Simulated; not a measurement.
# C₂H₆BF₃S: one molecule under many settings

How do the results and run time of C₂H₆BF₃S respond when the settings are drawn wide?

The runs use an electronic-structure code, Gaussian basis; the settings change from run to run.

## (1) The geometry

The structure was relaxed beforehand with PBE0-D4 in a triple-zeta def2 set.

SMILES `C[S+](C)[B-](F)(F)F`, 13 atoms, charge 0, spin multiplicity 1.

Atoms are counted from 1 here; the program's logs count them from 0.

Bond lengths: C1–S2 1.791 Å, C1–H8 1.090 Å, C1–H9 1.090 Å, C1–H10 1.089 Å, S2–C3 1.791 Å, S2–B4 2.151 Å, C3–H11 1.090 Å, C3–H12 1.090 Å, C3–H13 1.089 Å, B4–F5 1.353 Å, B4–F6 1.353 Å, B4–F7 1.360 Å. Angles: S2–C1–H8 106.7°, S2–C1–H9 109.8°, S2–C1–H10 109.9°, H8–C1–H9 109.5°, H8–C1–H10 109.6°, H9–C1–H10 111.1°, C1–S2–C3 101.3°, C1–S2–B4 99.7°, C3–S2–B4 99.8°, S2–C3–H11 106.7°, S2–C3–H12 109.8°, S2–C3–H13 109.9°, H11–C3–H12 109.5°, H11–C3–H13 109.6°, H12–C3–H13 111.1°, S2–B4–F5 102.1°, S2–B4–F6 102.0°, S2–B4–F7 102.9° and more.

## (2) RPA/def2-mTZVP

Set apart from the defaults: charge +1, multiplicity 2, the search for lower states set to full.

in.yaml

```yaml
crystal:
  periodic: [false, false, false]
  atoms:
    - {symbol: C, position_ang: [-0.530147, -1.504946, -0.396421]}
    - {symbol: S, position_ang: [0.246991, 0.031039, -0.891232]}
    - {symbol: C, position_ang: [1.620426, 0.113481, 0.255453]}
    - {symbol: B, position_ang: [-1.091630, 1.433158, 0.041234]}
    - {symbol: F, position_ang: [-0.440784, 2.605918, -0.136233]}
    - {symbol: F, position_ang: [-2.226605, 1.257991, -0.674126]}
    - {symbol: F, position_ang: [-1.146267, 0.992522, 1.326669]}
    - {symbol: H, position_ang: [-1.452012, -1.589300, -0.971161]}
    - {symbol: H, position_ang: [-0.765332, -1.473704, 0.667019]}
    - {symbol: H, position_ang: [0.124501, -2.344078, -0.629383]}
    - {symbol: H, position_ang: [2.097503, 1.081394, 0.104365]}
    - {symbol: H, position_ang: [1.251687, 0.044691, 1.278429]}
    - {symbol: H, position_ang: [2.332068, -0.682865, 0.040088]}
basis:
  gaussian: {orbitals: def2-mTZVP}
total_charge: 1
magnetization: {spin_polarized: true, initial_magnetization: 1}
hamiltonian: {xc: {name: HF}}
correlation: {method: rpa}
scf: {lower_state_search: full}
```

The run is started by

```
$ dft run in.yaml --threads 4 --pin off --events-out ev --progress --plain --max-ram 11315MiB
```

What it wrote:

```text
Functional definition: HF
  name "HF"
  cite "Fock, Z. Phys. 61, 126 (1930) doi:10.1007/BF01340294"
  parent pbe
  exchange = exact_x
  correlation = 0
1377 factors; integrals over basis functions are off by at most 1.1e-3 eV
mean field evaluation 1: about -21754.2235 eV, gradient 4.6e1 eV
mean field evaluation 2: about -21754.2306 eV, gradient 4.6e1 eV
mean field evaluation 4: about -21761.9736 eV, gradient 3.5e0 eV
mean field evaluation 8: about -21762.1624 eV, gradient 2.6e-1 eV
mean field evaluation 16: about -21722.5006 eV, gradient 6.2e1 eV
mean field evaluation 32: about -21722.5006 eV, gradient 6.2e1 eV
mean field -21762.16696938 eV, -799.7448851982 hartree, gradient 2.9e-6 eV, S^2 0.764967; 3 other end points of the search recorded, 0 dependent functions left out
11 core orbitals not correlated: weight in the atoms' cores, before any rotation towards them, 1.000 or more for the frozen orbitals, at most 0.000 for the correlated occupied ones
reference -21762.16696938 eV, -799.7448851982 hartree; 22, 21 occupied and 121, 122 virtual orbitals, 1377 factors
Total energy: -21794.15939938 eV, -800.9205853154 hartree
```

Run time: 5.5 s. Hardware: 4 threads of Intel Xeon Platinum 8488C, shared host; peak memory 0.52 GiB.

⟨S²⟩ 0.765.

## (3) wPBEh/def2-mTZVPP

Options: atoms shaken by 0.08 Å.

in.yaml

```yaml
crystal:
  periodic: [false, false, false]
  atoms:
    - {symbol: C, position_ang: [-0.519131, -1.552182, -0.461070]}
    - {symbol: S, position_ang: [0.208329, 0.063932, -0.808095]}
    - {symbol: C, position_ang: [1.689051, 0.208816, 0.345636]}
    - {symbol: B, position_ang: [-1.158044, 1.514540, 0.036694]}
    - {symbol: F, position_ang: [-0.558609, 2.596686, -0.189802]}
    - {symbol: F, position_ang: [-2.153569, 1.329266, -0.606099]}
    - {symbol: F, position_ang: [-1.154128, 0.928040, 1.278904]}
    - {symbol: H, position_ang: [-1.498701, -1.538198, -0.975548]}
    - {symbol: H, position_ang: [-0.690090, -1.504171, 0.751966]}
    - {symbol: H, position_ang: [0.175174, -2.275483, -0.611185]}
    - {symbol: H, position_ang: [1.944815, 1.012163, 0.207067]}
    - {symbol: H, position_ang: [1.285985, -0.187184, 1.370083]}
    - {symbol: H, position_ang: [2.193011, -0.696989, -0.005206]}
basis:
  gaussian: {orbitals: def2-mTZVPP}
hamiltonian: {xc: {name: wPBEh}}
```

The command is unchanged.

What it wrote:

```text
Functional definition: wPBEh
  name "wPBEh"
  cite "Heyd, Scuseria & Ernzerhof, J. Chem. Phys. 118, 8207 (2003) doi:10.1063/1.1564060"
  cite "Krukau, Vydrov, Izmaylov & Scuseria, J. Chem. Phys. 125, 224106 (2006) doi:10.1063/1.2404663"
  cite "Heyd & Scuseria, J. Chem. Phys. 120, 7274 (2004) doi:10.1063/1.1668634"
  cite "Ernzerhof & Perdew, J. Chem. Phys. 109, 3313 (1998) doi:10.1063/1.476928"
  cite "Perdew, Burke & Ernzerhof, Phys. Rev. Lett. 77, 3865 (1996) doi:10.1103/PhysRevLett.77.3865"
  parent pbe
  parameter a = 0.25
  parameter omega = 0.11/bohr
  exchange = wpbe_x - a*pbe_x_sr(omega) + a*exact_x_sr(omega)
  correlation = pbe_c
1633 factors; their error is unknown
121 factors; integrals over basis functions are off by at most 2.5e-7 eV
mean field evaluation 1: about -21817.9154 eV, gradient 7.2e1 eV
mean field evaluation 2: about -21812.4482 eV, gradient 9.0e1 eV
mean field evaluation 4: about -21826.9335 eV, gradient 2.7e0 eV
mean field evaluation 8: about -21826.9502 eV, gradient 3.0e-2 eV
mean field evaluation 16: about -21827.0327 eV, gradient 1.5e-4 eV
mean field -21827.03267857 eV, -802.1286560433 hartree, gradient 3.1e-5 eV, S^2 0.000000; 0 other end points of the search recorded, 0 dependent functions left out
reference -21827.03272175 eV, -802.1286576302 hartree; 33, 33 occupied and 153, 153 virtual orbitals, 1633 factors
Total energy: -21827.03272175 eV, -802.1286576302 hartree
```

Wall time 2 s (4 threads of Intel Xeon Platinum 8488C, shared host); peak memory 0.5 GiB.

## (4) HF/cc-pVTZ-DK

Options: relativity set to scalar.

in.yaml

```yaml
crystal:
  periodic: [false, false, false]
  atoms:
    - {symbol: C, position_ang: [-0.530147, -1.504946, -0.396421]}
    - {symbol: S, position_ang: [0.246991, 0.031039, -0.891232]}
    - {symbol: C, position_ang: [1.620426, 0.113481, 0.255453]}
    - {symbol: B, position_ang: [-1.091630, 1.433158, 0.041234]}
    - {symbol: F, position_ang: [-0.440784, 2.605918, -0.136233]}
    - {symbol: F, position_ang: [-2.226605, 1.257991, -0.674126]}
    - {symbol: F, position_ang: [-1.146267, 0.992522, 1.326669]}
    - {symbol: H, position_ang: [-1.452012, -1.589300, -0.971161]}
    - {symbol: H, position_ang: [-0.765332, -1.473704, 0.667019]}
    - {symbol: H, position_ang: [0.124501, -2.344078, -0.629383]}
    - {symbol: H, position_ang: [2.097503, 1.081394, 0.104365]}
    - {symbol: H, position_ang: [1.251687, 0.044691, 1.278429]}
    - {symbol: H, position_ang: [2.332068, -0.682865, 0.040088]}
basis:
  gaussian: {orbitals: cc-pVTZ-DK}
hamiltonian: {xc: {name: HF}, pseudopotentials: {relativity: scalar}}
output: {forces: true}
```

The command is unchanged.

What it wrote:

```text
Functional definition: HF
  name "HF"
  cite "Fock, Z. Phys. 61, 126 (1930) doi:10.1007/BF01340294"
  parent pbe
  exchange = exact_x
  correlation = 0
1981 factors; their error is unknown
mean field evaluation 1: about -21805.6043 eV, gradient 4.6e1 eV
mean field evaluation 2: about -21808.8873 eV, gradient 2.6e1 eV
mean field evaluation 4: about -21809.8028 eV, gradient 6.8e-1 eV
mean field evaluation 8: about -21810.0017 eV, gradient 5.2e-1 eV
mean field -21810.00192069 eV, -801.5027872350 hartree, gradient 2.7e-5 eV, S^2 0.000000; 0 other end points of the search recorded, 0 dependent functions left out
the calculation of the forces begins
reference -21810.00192069 eV, -801.5027872350 hartree; 33, 33 occupied and 265, 265 virtual orbitals, 1981 factors
Total energy: -21810.00192069 eV, -801.5027872350 hartree
Relativity: scalar
Atom 0 at    -0.530147    -1.504946    -0.396421 Å, force    -0.304558    -0.508841     0.062263 eV/Å
Atom 1 at     0.246991     0.031039    -0.891232 Å, force     0.015575     0.014910    -0.089095 eV/Å
Atom 2 at     1.620426     0.113481     0.255453 Å, force     0.501986     0.097837     0.306885 eV/Å
Atom 3 at    -1.091630     1.433158     0.041234 Å, force    -0.435232     0.499254     0.194138 eV/Å
Atom 4 at    -0.440784     2.605918    -0.136233 Å, force    -0.459443    -0.707683     0.155644 eV/Å
Atom 5 at    -2.226605     1.257991    -0.674126 Å, force     0.681096     0.153577     0.498924 eV/Å
Atom 6 at    -1.146267     0.992522     1.326669 Å, force     0.004281     0.327026    -0.834366 eV/Å
Atom 7 at    -1.452012    -1.589300    -0.971161 Å, force     0.303707    -0.015576     0.201673 eV/Å
Atom 8 at    -0.765332    -1.473704     0.667019 Å, force     0.098764    -0.054513    -0.391182 eV/Å
Atom 9 at     0.124501    -2.344078    -0.629383 Å, force    -0.228415     0.264232     0.095837 eV/Å
Atom 10 at     2.097503     1.081394     0.104365 Å, force    -0.122507    -0.335711     0.072563 eV/Å
Atom 11 at     1.251687     0.044691     1.278429 Å, force     0.172384     0.000577    -0.369145 eV/Å
Atom 12 at     2.332068    -0.682865     0.040088 Å, force    -0.227638     0.264910     0.095861 eV/Å
Dipole moment:     0.684552    -0.887637    -0.053172 e Å
```

It took 4.5 s on 4 threads of Intel Xeon Platinum 8488C, shared host; peak memory 1.2 GiB.

Largest force 0.896 eV/Å, dipole 5.39 D.

## (5) B3LYP5/def2-TZVP

Options: charge -1, multiplicity 2, atoms shaken by 0.08 Å, high accuracy.

in.yaml

```yaml
crystal:
  periodic: [false, false, false]
  atoms:
    - {symbol: C, position_ang: [-0.650344, -1.498822, -0.254400]}
    - {symbol: S, position_ang: [0.235611, -0.032633, -0.730133]}
    - {symbol: C, position_ang: [1.587766, -0.044517, 0.370912]}
    - {symbol: B, position_ang: [-1.118055, 1.345283, 0.076250]}
    - {symbol: F, position_ang: [-0.523123, 2.355848, -0.051942]}
    - {symbol: F, position_ang: [-2.244990, 1.272821, -0.623781]}
    - {symbol: F, position_ang: [-1.038590, 1.011176, 1.386309]}
    - {symbol: H, position_ang: [-1.519880, -1.517441, -0.978629]}
    - {symbol: H, position_ang: [-0.873576, -1.396318, 0.702606]}
    - {symbol: H, position_ang: [0.182932, -2.450106, -0.741048]}
    - {symbol: H, position_ang: [2.231236, 1.080949, 0.155401]}
    - {symbol: H, position_ang: [1.281193, 0.007833, 1.339938]}
    - {symbol: H, position_ang: [2.401074, -0.624668, -0.050409]}
basis:
  gaussian: {orbitals: def2-TZVP}
total_charge: -1
magnetization: {spin_polarized: true, initial_magnetization: 1}
hamiltonian: {xc: {name: B3LYP5}}
accuracy: high
output: {forces: true}
```

Launched as before.

What it wrote:

```text
Functional definition: B3LYP5
  name "B3LYP5"
  cite "Stephens, Devlin, Chabalowski & Frisch, J. Phys. Chem. 98, 11623 (1994) doi:10.1021/j100096a001"
  cite "Becke, Phys. Rev. A 38, 3098 (1988) doi:10.1103/PhysRevA.38.3098"
  cite "Lee, Yang & Parr, Phys. Rev. B 37, 785 (1988) doi:10.1103/PhysRevB.37.785"
  cite "Vosko, Wilk & Nusair, Can. J. Phys. 58, 1200 (1980) doi:10.1139/p80-159"
  parameter a0 = 0.2
  parameter ax = 0.72
  parameter ac = 0.81
  exchange = (1 - a0 - ax)*slater_x + ax*b88_x + a0*exact_x
  correlation = (1 - ac)*vwn5_c + ac*lyp_c
4739 factors; integrals over basis functions are off by at most 2.4e-8 eV
mean field evaluation 1: about -21824.4136 eV, gradient 4.5e1 eV
mean field evaluation 2: about -21811.2690 eV, gradient 6.4e1 eV
mean field evaluation 4: about -21832.6814 eV, gradient 1.0e1 eV
mean field evaluation 8: about -21833.6400 eV, gradient 1.1e0 eV
mean field evaluation 16: about -21833.6489 eV, gradient 9.5e-3 eV
mean field evaluation 32: about -21833.6489 eV, gradient 2.9e-6 eV
mean field evaluation 64: about -21833.3508 eV, gradient 6.7e-1 eV
mean field -21833.64887975 eV, -802.3717969520 hartree, gradient 2.2e-8 eV, S^2 0.751550; 8 other end points of the search recorded, 0 dependent functions left out
the calculation of the forces begins
reference -21833.64892485 eV, -802.3717986094 hartree; 34, 33 occupied and 225, 226 virtual orbitals, 4739 factors
Total energy: -21833.64892485 eV, -802.3717986094 hartree
Atom 0 at    -0.650344    -1.498822    -0.254400 Å, force     1.846817    -2.340240    -6.993415 eV/Å
Atom 1 at     0.235611    -0.032633    -0.730133 Å, force    -0.181775    -0.289674    -1.476923 eV/Å
Atom 2 at     1.587766    -0.044517     0.370912 Å, force     2.786603     3.287437    -3.543139 eV/Å
Atom 3 at    -1.118055     1.345283     0.076250 Å, force    -2.530401    -8.149346     1.367768 eV/Å
Atom 4 at    -0.523123     2.355848    -0.051942 Å, force     6.039295    11.648477    -2.277885 eV/Å
Atom 5 at    -2.244990     1.272821    -0.623781 Å, force    -2.200658    -0.729255    -0.647031 eV/Å
Atom 6 at    -1.038590     1.011176     1.386309 Å, force    -1.476213    -1.365432     2.358654 eV/Å
Atom 7 at    -1.519880    -1.517441    -0.978629 Å, force     0.324628    -0.103903     0.879272 eV/Å
Atom 8 at    -0.873576    -1.396318     0.702606 Å, force    -1.136392    -0.375940     4.589310 eV/Å
Atom 9 at     0.182932    -2.450106    -0.741048 Å, force    -1.560242     1.344956     1.545789 eV/Å
Atom 10 at     2.231236     1.080949     0.155401 Å, force    -1.308635    -1.423516     0.517501 eV/Å
Atom 11 at     1.281193     0.007833     1.339938 Å, force    -0.278648    -0.583914     2.832528 eV/Å
Atom 12 at     2.401074    -0.624668    -0.050409 Å, force    -0.324377    -0.919650     0.847571 eV/Å
Dipole moment:    -0.208354     0.469019     0.136945 e Å
```

Wall time 41 s (4 threads of Intel Xeon Platinum 8488C, shared host); peak memory 2.5 GiB.

Largest force 13.317 eV/Å, ⟨S²⟩ 0.752.

## (6) PBEsol/def2-mTZVPP

Options: atoms shaken by 0.08 Å, density fitting with def2-universal-jkfit, D3(BJ) dispersion.

in.yaml

```yaml
crystal:
  periodic: [false, false, false]
  atoms:
    - {symbol: C, position_ang: [-0.450428, -1.568401, -0.455266]}
    - {symbol: S, position_ang: [0.295202, 0.034816, -0.825092]}
    - {symbol: C, position_ang: [1.468386, 0.048096, 0.135202]}
    - {symbol: B, position_ang: [-1.019441, 1.388818, 0.050720]}
    - {symbol: F, position_ang: [-0.402599, 2.589473, -0.176604]}
    - {symbol: F, position_ang: [-2.174310, 1.341097, -0.695482]}
    - {symbol: F, position_ang: [-1.119252, 1.015872, 1.339277]}
    - {symbol: H, position_ang: [-1.471928, -1.525217, -1.107849]}
    - {symbol: H, position_ang: [-0.802217, -1.207917, 0.618060]}
    - {symbol: H, position_ang: [0.054241, -2.310749, -0.599713]}
    - {symbol: H, position_ang: [2.105845, 1.201086, 0.132035]}
    - {symbol: H, position_ang: [1.111467, 0.077244, 1.265445]}
    - {symbol: H, position_ang: [2.404624, -0.723969, 0.056344]}
basis:
  gaussian: {orbitals: def2-mTZVPP, fitting: {mean_field: def2-universal-jkfit}}
hamiltonian: {xc: {name: PBEsol}, dispersion: d3bj}
output: {forces: true}
```

Same command.

What it wrote:

```text
Functional definition: PBEsol
  name "PBEsol"
  cite "Perdew et al., Phys. Rev. Lett. 100, 136406 (2008) doi:10.1103/PhysRevLett.100.136406"
  cite "Perdew, Burke & Ernzerhof, Phys. Rev. Lett. 77, 3865 (1996) doi:10.1103/PhysRevLett.77.3865"
  parent pbesol
  exchange = pbesol_x
  correlation = pbesol_c
692 factors; integrals over basis functions are off by at most 1.6e0 eV
mean field evaluation 1: about -21757.4789 eV, gradient 8.1e1 eV
mean field evaluation 2: about -21736.2103 eV, gradient 1.3e2 eV
mean field evaluation 4: about -21769.9953 eV, gradient 5.8e0 eV
mean field evaluation 8: about -21770.0676 eV, gradient 1.5e-1 eV
mean field evaluation 16: about -21770.0676 eV, gradient 6.3e-5 eV
mean field -21770.06762970 eV, -800.0352291097 hartree, gradient 6.2e-5 eV, S^2 0.000000; 0 other end points of the search recorded, 0 dependent functions left out
the calculation of the forces begins
reference -21770.06767217 eV, -800.0352306704 hartree; 33, 33 occupied and 153, 153 virtual orbitals, 692 factors
Total energy: -21770.18498167 eV, -800.0395417148 hartree
Atom 0 at    -0.450428    -1.568401    -0.455266 Å, force   -10.011320    11.006627     2.397012 eV/Å
Atom 1 at     0.295202     0.034816    -0.825092 Å, force    -7.111869    -0.187262    -8.341225 eV/Å
Atom 2 at     1.468386     0.048096     0.135202 Å, force    11.444990     2.401643     9.378910 eV/Å
Atom 3 at    -1.019441     1.388818     0.050720 Å, force    -0.733440     1.182237    -1.191007 eV/Å
Atom 4 at    -0.402599     2.589473    -0.176604 Å, force     0.680296    -0.005715     0.276026 eV/Å
Atom 5 at    -2.174310     1.341097    -0.695482 Å, force     0.021170    -0.759642     0.179512 eV/Å
Atom 6 at    -1.119252     1.015872     1.339277 Å, force     0.019986    -0.482852     0.767166 eV/Å
Atom 7 at    -1.471928    -1.525217    -1.107849 Å, force     2.197845    -0.423804     1.319288 eV/Å
Atom 8 at    -0.802217    -1.207917     0.618060 Å, force     0.538194    -1.930647    -1.389607 eV/Å
Atom 9 at     0.054241    -2.310749    -0.599713 Å, force     6.238920    -8.784806    -1.470870 eV/Å
Atom 10 at     2.105845     1.201086     0.132035 Å, force    -1.854611    -3.021086    -0.330309 eV/Å
Atom 11 at     1.111467     0.077244     1.265445 Å, force     0.761573    -0.418459    -1.494884 eV/Å
Atom 12 at     2.404624    -0.723969     0.056344 Å, force    -2.191733     1.423767    -0.100011 eV/Å
Dipole moment:     0.709534    -0.908730    -0.018227 e Å
```

Wall time 1.3 s (4 threads of Intel Xeon Platinum 8488C, shared host); peak memory 0.25 GiB.

Largest force 15.070 eV/Å, dipole 5.54 D.

## (7) B97M-V/STO-3G

This run has a point charge of 0.50 e beside it, high accuracy.

in.yaml

```yaml
crystal:
  periodic: [false, false, false]
  atoms:
    - {symbol: C, position_ang: [-0.530147, -1.504946, -0.396421]}
    - {symbol: S, position_ang: [0.246991, 0.031039, -0.891232]}
    - {symbol: C, position_ang: [1.620426, 0.113481, 0.255453]}
    - {symbol: B, position_ang: [-1.091630, 1.433158, 0.041234]}
    - {symbol: F, position_ang: [-0.440784, 2.605918, -0.136233]}
    - {symbol: F, position_ang: [-2.226605, 1.257991, -0.674126]}
    - {symbol: F, position_ang: [-1.146267, 0.992522, 1.326669]}
    - {symbol: H, position_ang: [-1.452012, -1.589300, -0.971161]}
    - {symbol: H, position_ang: [-0.765332, -1.473704, 0.667019]}
    - {symbol: H, position_ang: [0.124501, -2.344078, -0.629383]}
    - {symbol: H, position_ang: [2.097503, 1.081394, 0.104365]}
    - {symbol: H, position_ang: [1.251687, 0.044691, 1.278429]}
    - {symbol: H, position_ang: [2.332068, -0.682865, 0.040088]}
basis:
  gaussian: {orbitals: STO-3G, point_charges: [{charge: 0.50, position_ang: [6.791, -0.241, -0.617]}]}
hamiltonian: {xc: {name: B97M-V}}
accuracy: high
output: {forces: true}
```

The command is unchanged.

What it wrote:

```text
Functional definition: B97M-V
  name "B97M-V"
  cite "Mardirossian & Head-Gordon, J. Chem. Phys. 142, 074111 (2015) doi:10.1063/1.4907719"
  cite "Becke, J. Chem. Phys. 107, 8554 (1997) doi:10.1063/1.475007"
  cite "Vydrov & Van Voorhis, J. Chem. Phys. 133, 244103 (2010) doi:10.1063/1.3521275"
  # Of w^i u^j: cxij and so on, Table III.
  parameter cx00 = 1.000
  parameter cx01 = 1.308
  parameter cx02 = 1.901
  parameter cx10 = 0.416
  parameter cx11 = 3.070
  parameter css00 = 1.000
  parameter css02 = -1.855
  parameter css10 = -5.668
  parameter css32 = -20.497
  parameter css42 = -20.364
  parameter cos00 = 1.000
  parameter cos01 = 1.573
  parameter cos03 = -6.298
  parameter cos10 = 2.535
  parameter cos32 = -6.427
  parameter b = 6.0
  parameter c = 0.01
  gx(w, u) = cx00 + cx01*u + cx02*u^2 + (cx10 + cx11*u)*w
  gss(w, u) = css00 + css02*u^2 + css10*w + (css32*w^3 + css42*w^4)*u^2
  gos(w, u) = cos00 + cos01*u + cos03*u^3 + cos10*w + cos32*w^3*u^2
  exchange = spin_sum(e_x_unif_s*gx(b97_w, b97_u_x))
  correlation = spin_sum(e_c_pw_mod_same_spin*gss(b97_w, b97_u_same))
      + integral(e_c_pw_mod_opposite_spin*gos(b97_w_opposite, b97_u_opposite)) + vv10(b, c)
1024 factors; integrals over basis functions are off by at most 3.0e-8 eV
mean field evaluation 1: about -21564.6150 eV, gradient 2.1e1 eV
mean field evaluation 2: about -21564.3293 eV, gradient 2.5e1 eV
mean field evaluation 4: about -21566.2626 eV, gradient 5.2e-1 eV
mean field evaluation 8: about -21566.1427 eV, gradient 3.7e-3 eV
mean field evaluation 16: about -21566.1427 eV, gradient 2.4e-7 eV
mean field -21566.14270104 eV, -792.5411262065 hartree, gradient 3.7e-8 eV, S^2 0.000000; 0 other end points of the search recorded, 0 dependent functions left out
the calculation of the forces begins
reference -21566.14270474 eV, -792.5411263427 hartree; 33, 33 occupied and 12, 12 virtual orbitals, 1024 factors
Total energy: -21566.14270474 eV, -792.5411263427 hartree
Atom 0 at    -0.530147    -1.504946    -0.396421 Å, force    -0.012357    -0.280906     0.183710 eV/Å
Atom 1 at     0.246991     0.031039    -0.891232 Å, force     0.612778    -0.017326    -1.974693 eV/Å
Atom 2 at     1.620426     0.113481     0.255453 Å, force     0.160280    -0.105253     0.207220 eV/Å
Atom 3 at    -1.091630     1.433158     0.041234 Å, force    -1.437612     1.392583     1.007041 eV/Å
Atom 4 at    -0.440784     2.605918    -0.136233 Å, force     0.274826     0.081775    -0.145451 eV/Å
Atom 5 at    -2.226605     1.257991    -0.674126 Å, force    -0.024587    -0.157763    -0.227166 eV/Å
Atom 6 at    -1.146267     0.992522     1.326669 Å, force     0.240062    -0.315808     0.075722 eV/Å
Atom 7 at    -1.452012    -1.589300    -0.971161 Å, force    -0.153257    -0.092962    -0.027816 eV/Å
Atom 8 at    -0.765332    -1.473704     0.667019 Å, force    -0.109837    -0.151781     0.259225 eV/Å
Atom 9 at     0.124501    -2.344078    -0.629383 Å, force     0.018540    -0.295895     0.087497 eV/Å
Atom 10 at     2.097503     1.081394     0.104365 Å, force     0.111121     0.129295     0.070413 eV/Å
Atom 11 at     1.251687     0.044691     1.278429 Å, force     0.080293    -0.029066     0.319489 eV/Å
Atom 12 at     2.332068    -0.682865     0.040088 Å, force     0.215047    -0.165315     0.166987 eV/Å
Dipole moment:     0.500808    -0.696205    -0.085222 e Å
```

Run time: 14 s. Hardware: 4 threads of Intel Xeon Platinum 8488C, shared host; peak memory 0.58 GiB.

Largest force 2.241 eV/Å, dipole 4.14 D.

(Continued in part 2 of 2.)
